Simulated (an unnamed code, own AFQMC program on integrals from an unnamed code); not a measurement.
# AuSi+ (triplet): quantum Monte Carlo beside coupled cluster at distance Au1–Si2 = 3.714 Å, def2-SVP

Aim: compute AuSi+ (triplet) with auxiliary-field quantum Monte Carlo on the same integrals as coupled cluster, and set the energies side by side.

Program: unnamed code, Gaussian basis, and an in-house AFQMC program on its integrals; all values are calculated. Level of theory: def2-SVP, frozen cores. These are calculated values, not measurements.

To be run: PBE (unrestricted); r2SCAN (unrestricted); PBE0 (unrestricted); B3LYP (unrestricted); wB97M-V (unrestricted); B2PLYP (unrestricted); CCSD(T) on UHF; Phaseless AFQMC, CISD trial on UHF; Phaseless AFQMC, single-determinant trial on UHF.

### Step 1. What is computed

The geometry derives from a PBE0/def2-TZVP stationary point (not a proven minimum). One bond is set to the value named and the two fragments are kept rigid. No spin-orbit coupling is included. Elements past krypton take def2 core potentials.

2 atoms, charge 1, spin multiplicity 3.

Atoms are counted from 1 here; the program's logs count them from 0.

No contacts short enough for the rule that draws bonds.

Coordinates:

```xyz
2
AuSi
Au    0.0000    0.0000    0.0000
Si    0.0000    0.0000    3.7140
```

### Step 2. PBE (unrestricted)

Input file in.yaml:

```yaml
crystal:
  periodic: [false, false, false]
  atoms:
    - {symbol: Au, position_ang: [0.000000, 0.000000, 0.000000]}
    - {symbol: Si, position_ang: [0.000000, 0.000000, 3.714000]}
basis:
  gaussian: {orbitals: def2-SVP}
total_charge: 1
magnetization: {spin_polarized: true, initial_magnetization: 2}
hamiltonian: {xc: {name: PBE}}
output: {orbitals: {seedname: orbitals}}
```

The run is started by

```sh
dft run in.yaml --threads 1 --pin off --events-out ev --progress --plain --max-ram 1382MiB
```

The log of the run:

```text
Functional definition: PBE
  name "PBE"
  cite "Perdew, Burke & Ernzerhof, Phys. Rev. Lett. 77, 3865 (1996) doi:10.1103/PhysRevLett.77.3865"
  parent pbe
  parameter kappa = 0.804
  parameter beta = 0.06672455060314922
  exchange = pbe_x(kappa = kappa, mu = beta*pi^2/3)
  correlation = pbe_c(beta = beta)
516 factors; their error is unknown
mean field evaluation 1: about -11544.4231 eV, gradient 3.8e1 eV
mean field evaluation 2: about -11066.1122 eV, gradient 2.3e2 eV
mean field evaluation 4: about -11553.9289 eV, gradient 2.2e0 eV
mean field evaluation 8: about -11554.0227 eV, gradient 4.1e-2 eV
mean field evaluation 16: about -11553.9914 eV, gradient 4.9e-5 eV
mean field evaluation 32: about -11553.2488 eV, gradient 1.2e-3 eV
mean field evaluation 64: about -11552.0485 eV, gradient 1.4e-1 eV
mean field evaluation 96: about -11553.5432 eV, gradient 8.5e0 eV
mean field evaluation 128: about -11545.0345 eV, gradient 2.3e1 eV
mean field evaluation 160: about -11552.1317 eV, gradient 1.3e-1 eV
mean field -11553.99139871 eV, -424.6013523258 hartree, gradient 2.3e-5 eV, S^2 2.007750; 11 other end points of the search recorded, 0 dependent functions left out
reference -11553.99144268 eV, -424.6013539418 hartree; 17, 15 occupied and 33, 35 virtual orbitals, 516 factors
Total energy: -11553.99144268 eV, -424.6013539418 hartree
```

Run time: 6.5 s. Hardware: 1 thread of Intel Xeon 6975P-C (Granite Rapids), shared host.

From the report: ⟨S²⟩ of the determinant 2.008 (pure triplet: 2.00).

### Step 3. r2SCAN (unrestricted)

Changes to in.yaml since step 2:

```diff
@@ -9,3 +9,2 @@
 magnetization: {spin_polarized: true, initial_magnetization: 2}
-hamiltonian: {xc: {name: PBE}}
-output: {orbitals: {seedname: orbitals}}
+hamiltonian: {xc: {name: r2SCAN}}
```

The command is unchanged.

The log of the run (excerpt; [...] marks lines left out):

```text
Functional definition: r2SCAN
  name "r2SCAN"
  cite "Furness, Kaplan, Ning, Perdew & Sun, J. Phys. Chem. Lett. 11, 8208 (2020) doi:10.1021/acs.jpclett.0c02405"
  cite "Furness, Kaplan, Ning, Perdew & Sun, J. Phys. Chem. Lett. 11, 9248 (2020) doi:10.1021/acs.jpclett.0c03077"
  parent r2scan
[...]
516 factors; their error is unknown
[...]
mean field -11557.45941955 eV, -424.7287997410 hartree, gradient 2.4e-5 eV, S^2 2.019454; 13 other end points of the search recorded, 0 dependent functions left out
reference -11557.45943563 eV, -424.7288003320 hartree; 17, 15 occupied and 33, 35 virtual orbitals, 516 factors
Total energy: -11557.45943563 eV, -424.7288003320 hartree
```

It took 19 s on 1 thread of Intel Xeon 6975P-C (Granite Rapids), shared host.

From the report: ⟨S²⟩ of the determinant 2.019 (pure triplet: 2.00).

### Step 4. PBE0 (unrestricted)

Changes to in.yaml since step 3:

```diff
@@ -9,2 +9,3 @@
 magnetization: {spin_polarized: true, initial_magnetization: 2}
-hamiltonian: {xc: {name: r2SCAN}}
+hamiltonian: {xc: {name: PBE0}}
+output: {orbitals: {seedname: orbitals}}
```

The command is unchanged.

The log of the run (excerpt; [...] marks lines left out):

```text
Functional definition: PBE0
  name "PBE0"
  cite "Adamo & Barone, J. Chem. Phys. 110, 6158 (1999) doi:10.1063/1.478522"
  cite "Perdew, Burke & Ernzerhof, Phys. Rev. Lett. 77, 3865 (1996) doi:10.1103/PhysRevLett.77.3865"
  parent pbe
[...]
492 factors; integrals over basis functions are off by at most 3.7e-4 eV
[...]
mean field -11553.44941668 eV, -424.5814348538 hartree, gradient 2.0e-5 eV, S^2 2.010525; 4 other end points of the search recorded, 0 dependent functions left out
reference -11553.44944890 eV, -424.5814360377 hartree; 17, 15 occupied and 33, 35 virtual orbitals, 492 factors
Total energy: -11553.44944890 eV, -424.5814360377 hartree
```

Wall time 2.5 s (1 thread of Intel Xeon 6975P-C (Granite Rapids), shared host).

From the report: ⟨S²⟩ of the determinant 2.011 (pure triplet: 2.00).

### Step 5. B3LYP (unrestricted)

Changes to in.yaml since step 4:

```diff
@@ -9,3 +9,2 @@
 magnetization: {spin_polarized: true, initial_magnetization: 2}
-hamiltonian: {xc: {name: PBE0}}
-output: {orbitals: {seedname: orbitals}}
+hamiltonian: {xc: {name: B3LYP}}
```

Launched as before.

The log of the run (excerpt; [...] marks lines left out):

```text
Functional definition: B3LYP
  name "B3LYP"
  cite "Stephens, Devlin, Chabalowski & Frisch, J. Phys. Chem. 98, 11623 (1994) doi:10.1021/j100096a001"
  cite "Becke, Phys. Rev. A 38, 3098 (1988) doi:10.1103/PhysRevA.38.3098"
  cite "Lee, Yang & Parr, Phys. Rev. B 37, 785 (1988) doi:10.1103/PhysRevB.37.785"
  cite "Vosko, Wilk & Nusair, Can. J. Phys. 58, 1200 (1980) doi:10.1139/p80-159"
[...]
492 factors; integrals over basis functions are off by at most 3.7e-4 eV
[...]
mean field -11558.93420803 eV, -424.7829972181 hartree, gradient 9.0e-6 eV, S^2 2.007735; 6 other end points of the search recorded, 0 dependent functions left out
reference -11558.93442395 eV, -424.7830051529 hartree; 17, 15 occupied and 33, 35 virtual orbitals, 492 factors
Total energy: -11558.93442395 eV, -424.7830051529 hartree
```

Wall time 2.6 s (1 thread of Intel Xeon 6975P-C (Granite Rapids), shared host).

From the report: ⟨S²⟩ of the determinant 2.008 (pure triplet: 2.00).

### Step 6. wB97M-V (unrestricted)

Changes to in.yaml since step 5:

```diff
@@ -9,2 +9,3 @@
 magnetization: {spin_polarized: true, initial_magnetization: 2}
-hamiltonian: {xc: {name: B3LYP}}
+hamiltonian: {xc: {name: wB97M-V}}
+output: {orbitals: {seedname: orbitals}}
```

Same command.

The log of the run (excerpt; [...] marks lines left out):

```text
Functional definition: wB97M-V
  name "wB97M-V"
  cite "Mardirossian & Head-Gordon, J. Chem. Phys. 144, 214110 (2016) doi:10.1063/1.4952647"
  cite "Becke, J. Chem. Phys. 107, 8554 (1997) doi:10.1063/1.475007"
  cite "Vydrov & Van Voorhis, J. Chem. Phys. 133, 244103 (2010) doi:10.1063/1.3521275"
  # Of w^i u^j: cxij and so on, Table III.
[...]
  gx(w, u) = 1 - cx + cx01*u + cx10*w
  gss(w, u) = css00 + css04*u^4 + css10*w + css20*w^2 + css43*w^4*u^3
  gos(w, u) = cos00 + cos10*w + (cos20 + cos21*u)*w^2 + (cos60 + cos61*u)*w^6
[...]
      + integral(e_c_pw_mod_opposite_spin*gos(b97_w_opposite, b97_u_opposite)) + vv10(b, c)
492 factors; integrals over basis functions are off by at most 3.7e-4 eV
152 factors; integrals over basis functions are off by at most 1.7e-5 eV
[...]
mean field -11554.13374931 eV, -424.6065836140 hartree, gradient 1.2e-5 eV, S^2 2.007957; 4 other end points of the search recorded, 0 dependent functions left out
reference -11554.13378954 eV, -424.6065850925 hartree; 17, 15 occupied and 33, 35 virtual orbitals, 492 factors
Total energy: -11554.13378954 eV, -424.6065850925 hartree
```

Wall time 11 s (1 thread of Intel Xeon 6975P-C (Granite Rapids), shared host); peak memory 0.26 GiB.

From the report: ⟨S²⟩ of the determinant 2.008 (pure triplet: 2.00).

### Step 7. B2PLYP (unrestricted)

Changes to in.yaml since step 6:

```diff
@@ -9,3 +9,3 @@
 magnetization: {spin_polarized: true, initial_magnetization: 2}
-hamiltonian: {xc: {name: wB97M-V}}
-output: {orbitals: {seedname: orbitals}}
+hamiltonian: {xc: {name: B2PLYP}}
+correlation: {electrons: outside_noble_gas}
```

Same command.

The log of the run (excerpt; [...] marks lines left out):

```text
Functional definition: B2PLYP
  name "B2PLYP"
  cite "Grimme, J. Chem. Phys. 124, 034108 (2006) doi:10.1063/1.2148954"
  cite "Becke, Phys. Rev. A 38, 3098 (1988) doi:10.1103/PhysRevA.38.3098"
  cite "Lee, Yang & Parr, Phys. Rev. B 37, 785 (1988) doi:10.1103/PhysRevB.37.785"
[...]
492 factors; integrals over basis functions are off by at most 3.7e-4 eV
[...]
mean field -11544.65447677 eV, -424.2582267735 hartree, gradient 1.4e-6 eV, S^2 2.012064; 8 other end points of the search recorded, 0 dependent functions left out
9 core orbitals not correlated: weight in the atoms' cores, before any rotation towards them, 1.000 or more for the frozen orbitals, at most 0.000 for the correlated occupied ones
reference -11544.65461064 eV, -424.2582316931 hartree; 8, 6 occupied and 33, 35 virtual orbitals, 492 factors
second order -9.16542212 eV of doubles, -0.00000000 eV of singles
Total energy: -11547.12927461 eV, -424.3491739166 hartree
```

Run time: 4.7 s. Hardware: 1 thread of Intel Xeon 6975P-C (Granite Rapids), shared host.

From the report: ⟨S²⟩ of the determinant 2.012 (pure triplet: 2.00).

### Step 8. CCSD(T) on UHF

Changes to in.yaml since step 7:

```diff
@@ -9,3 +9,2 @@
 magnetization: {spin_polarized: true, initial_magnetization: 2}
-hamiltonian: {xc: {name: B2PLYP}}
-correlation: {electrons: outside_noble_gas}
+correlation: {method: ccsd_t, electrons: outside_noble_gas, hamiltonian_folder: ham}
```

The command is unchanged.

The log of the run (excerpt; [...] marks lines left out):

```text
Functional definition: HF
  name "HF"
  cite "Fock, Z. Phys. 61, 126 (1930) doi:10.1007/BF01340294"
  parent pbe
[...]
492 factors; integrals over basis functions are off by at most 3.7e-4 eV
[...]
mean field -11518.26144315 eV, -423.2883006779 hartree, gradient 1.5e-6 eV, S^2 2.021548; 32 other end points of the search recorded, 0 dependent functions left out
determinant -11518.26144315 eV, -423.2883006779 hartree, with singles and doubles -11526.01030007 eV, -423.5730659171 hartree
determinant -11517.34567732 eV, -423.2546469044 hartree, with singles and doubles -11525.39952798 eV, -423.5506204570 hartree
determinant -11517.29433603 eV, -423.2527601468 hartree, with singles and doubles -11524.51209727 eV, -423.5180079798 hartree
determinant -11516.29167864 eV, -423.2159131672 hartree, with singles and doubles -11524.11929456 eV, -423.5035727465 hartree
[...]
determinant -11515.00128201 eV, -423.1684919658 hartree, with singles and doubles -11522.05114991 eV, -423.4275698325 hartree
determinant -11514.99545856 eV, -423.1682779577 hartree, with singles and doubles -11522.04471348 eV, -423.4273332980 hartree
determinant -11514.99541648 eV, -423.1682764114 hartree, with singles and doubles -11522.02871481 eV, -423.4267453576 hartree
9 core orbitals not correlated: weight in the atoms' cores, before any rotation towards them, 1.000 or more for the frozen orbitals, at most 0.000 for the correlated occupied ones
reference -11518.26144315 eV, -423.2883006779 hartree; 8, 6 occupied and 33, 35 virtual orbitals, 492 factors
second order -7.40373769 eV of doubles, -0.00000000 eV of singles
cycle   1  -7.74801702 eV  change    8.4e-4 eV  update   3.3e-3
[...]
cycle  10  -7.75175182 eV  change   -1.8e-7 eV  update   1.6e-5
perturbative correction -0.14421790 eV, -0.0052999099 hartree
Total energy: -11526.15741286 eV, -423.5784722127 hartree
```

Wall time 13 s (1 thread of Intel Xeon 6975P-C (Granite Rapids), shared host).

From the report: ⟨S²⟩ of the determinant 2.022 (pure triplet: 2.00); correlation -7.8960 eV; T1 0.048; largest double amplitude 0.08.

This run also writes the integrals to the folder ham.

### Step 9. Phaseless AFQMC, CISD trial on UHF

It reads the integrals that the CCSD(T) run on this determinant wrote.

The run is started by

```sh
afqmc ham --method phaseless --trial cisd --walkers 60 --populations 1 --least-time 40 --time-step 0.005 --steps-per-block 50 --equilibration-blocks 40 --max-blocks 300 --target-error 0.0009 --factor-cut 1e-05 --start spin_pure --seed 8632 --release-times 0.24,0.6,1.2,1.8,2.6 --release-step 0.04 --release-every 4 --taylor-order 6
```

The log of the run:

```text
orbitals 41  electrons 8 6  factors 307 of 492
reference energy -423.28830068 Eh
CCSD correlation -0.28487168 Eh in 16 cycles, weight of the determinant in the CISD state 0.8342
energy of the start -423.572686 Eh
 block  time / (1/Eh)  mean weight  energy / Eh
     1     0.250  1.0001  -423.568678
     2     0.500  0.9996  -423.568778
     3     0.750  1.0022  -423.573785
     4     1.000  1.0015  -423.574187
     5     1.250  1.0005  -423.578107
     6     1.500  0.9987  -423.575137
     7     1.750  1.0003  -423.574348
     8     2.000  1.0013  -423.578904
     9     2.250  0.9999  -423.574397
    10     2.500  0.9987  -423.573786
    11     2.750  1.0007  -423.574679
    16     4.000  0.9994  -423.576634
    21     5.250  0.9992  -423.589261
    26     6.500  1.0004  -423.584773
    31     7.750  0.9988  -423.575047
    36     9.000  0.9838  -423.577214
    41    10.250  0.9996  -423.581281
    46    11.500  0.9998  -423.581497
    51    12.750  0.9986  -423.574753
    56    14.000  1.0011  -423.575901
    61    15.250  1.0020  -423.578420
    66    16.500  1.0015  -423.575218
    71    17.750  1.0013  -423.581748
    76    19.000  0.9979  -423.580535
    81    20.250  1.0013  -423.583164
    86    21.500  1.0001  -423.573047
    91    22.750  0.9985  -423.586087
    96    24.000  0.9992  -423.592279
   101    25.250  0.9993  -423.569940
   106    26.500  1.0011  -423.583823
   111    27.750  1.0008  -423.573894
   116    29.000  1.0015  -423.584786
   121    30.250  1.0012  -423.575141
   126    31.500  1.0008  -423.573724
   131    32.750  0.9979  -423.578410
   136    34.000  0.9977  -423.588635
   141    35.250  1.0005  -423.585292
   146    36.500  1.0003  -423.570875
   151    37.750  1.0036  -423.576222
   156    39.000  1.0024  -423.580655
   161    40.250  1.0009  -423.570177
   166    41.500  1.0006  -423.573792
   171    42.750  1.0018  -423.571053
   176    44.000  0.9989  -423.575590
   181    45.250  1.0004  -423.578872
   186    46.500  0.9984  -423.583926
   191    47.750  1.0008  -423.578598
   196    49.000  1.0027  -423.576731
blocks merged  error / Eh  count
     1  0.000415  160
     2  0.000482  80
     4  0.000582  40
     8  0.000583  20
    16  0.000551  10
released: time / (1/Eh)  energy / Eh  error  mean overlap
  0.24  -423.577860  0.000599  1.0032
  0.60  -423.579040  0.000925  0.9902
  1.20  -423.578714  0.000810  0.9882
  1.80  -423.579248  0.001527  0.9861
  2.60  -423.578413  0.001751  0.9453
energy -423.578029 +/- 0.000583 Eh
```

Energy -11526.1453 ± 0.0159 eV. Caveats: constraint bias not in the error.

### Step 10. Phaseless AFQMC, single-determinant trial on UHF

It reads the integrals that the CCSD(T) run on this determinant wrote.

The run is started by

```sh
afqmc ham --method phaseless --trial hf --walkers 120 --populations 1 --least-time 40 --time-step 0.005 --steps-per-block 20 --equilibration-blocks 160 --max-blocks 600 --target-error 0.0027 --factor-cut 1e-05 --start spin_pure --seed 4946 --taylor-order 6
```

The log of the run:

```text
orbitals 41  electrons 8 6  factors 307 of 492
reference energy -423.28830068 Eh
CCSD correlation -0.28487168 Eh in 16 cycles, weight of the determinant in the CISD state 0.8342
energy of the start -423.288522 Eh
 block  time / (1/Eh)  mean weight  energy / Eh
     1     0.100  1.0011  -423.361258
     2     0.200  1.0008  -423.419000
     3     0.300  1.0020  -423.442412
     4     0.400  1.0011  -423.479244
     5     0.500  1.0019  -423.490415
     6     0.600  0.9998  -423.516910
     7     0.700  1.0016  -423.530828
     8     0.800  1.0001  -423.526085
     9     0.900  0.9991  -423.531742
    10     1.000  1.0016  -423.552455
    15     1.500  1.0004  -423.564295
    29     2.900  1.0005  -423.563309
    43     4.300  0.9995  -423.576058
    57     5.700  1.0013  -423.556527
    71     7.100  0.9987  -423.585584
    85     8.500  0.9984  -423.563420
    99     9.900  0.9993  -423.622945
   113    11.300  0.9981  -423.609864
   127    12.700  1.0033  -423.579405
   141    14.100  0.9939  -423.586991
   155    15.500  0.9978  -423.540182
   169    16.900  0.9929  -423.571176
   183    18.300  1.0006  -423.572565
   197    19.700  0.9990  -423.567847
   211    21.100  1.0015  -423.563232
   225    22.500  0.9999  -423.584612
   239    23.900  0.9988  -423.567660
   253    25.300  0.9993  -423.591485
   267    26.700  0.9993  -423.562057
   281    28.100  1.0032  -423.564132
   295    29.500  1.0028  -423.618660
   309    30.900  0.9995  -423.549605
   323    32.300  1.0011  -423.593067
   337    33.700  0.9972  -423.618809
   351    35.100  1.0006  -423.566054
   365    36.500  1.0020  -423.593335
   379    37.900  1.0026  -423.571025
   393    39.300  1.0003  -423.574496
   407    40.700  0.9970  -423.557128
   421    42.100  1.0013  -423.548109
   435    43.500  0.9982  -423.581137
   449    44.900  0.9996  -423.569303
   463    46.300  1.0019  -423.563704
   477    47.700  1.0008  -423.558856
   491    49.100  0.9992  -423.567559
   505    50.500  1.0010  -423.551148
   519    51.900  0.9996  -423.586017
   533    53.300  0.9967  -423.605911
   547    54.700  1.0006  -423.567589
blocks merged  error / Eh  count
     1  0.000993  400
     2  0.001300  200
     4  0.001643  100
     8  0.001966  50
    16  0.001876  25
    32  0.001688  12
energy -423.575841 +/- 0.001966 Eh
```

Energy -11526.0858 ± 0.0535 eV. Caveats: constraint bias not in the error.

### Step 11. AFQMC on the ladder

On the UHF determinant, counted from CCSD(T) (a yardstick, not exact):

| level | energy (eV) | from CCSD(T) (kJ/mol) | statistical error (kJ/mol) |
| --- | --- | --- | --- |
| HF | -11518.2614 | +761.8 |  |
| MP2 | -11525.6652 | +47.5 |  |
| CCSD | -11526.0132 | +13.9 |  |
| CCSD(T) | -11526.1574 | 0.0 |  |
| Phaseless AFQMC, CISD trial, step 0.005, 60 walkers | -11526.1453 | +1.2 | 1.5 |
| Phaseless AFQMC, single-determinant trial, step 0.005, 120 walkers | -11526.0858 | +6.9 | 5.2 |

The functionals' totals stand on their own zeros and serve differences with other points: PBE -11553.991 eV; r2SCAN -11557.459 eV; PBE0 -11553.449 eV; B3LYP -11558.934 eV; wB97M-V -11554.134 eV; B2PLYP -11547.129 eV.

### Step 12. Results

```
                                                     quantity              value
              Phaseless AFQMC, CISD trial on UHF from CCSD(T)  +1.2 ± 1.5 kJ/mol
Phaseless AFQMC, single-determinant trial on UHF from CCSD(T)  +6.9 ± 5.2 kJ/mol
```

On UHF the phaseless walk with the CISD trial lies +1.2 kJ/mol from CCSD(T), within three error bars. Error bars are statistical and leave out the constraint, the time step and what remains of the start. Au carries a core potential, and spin-orbit coupling is left out.
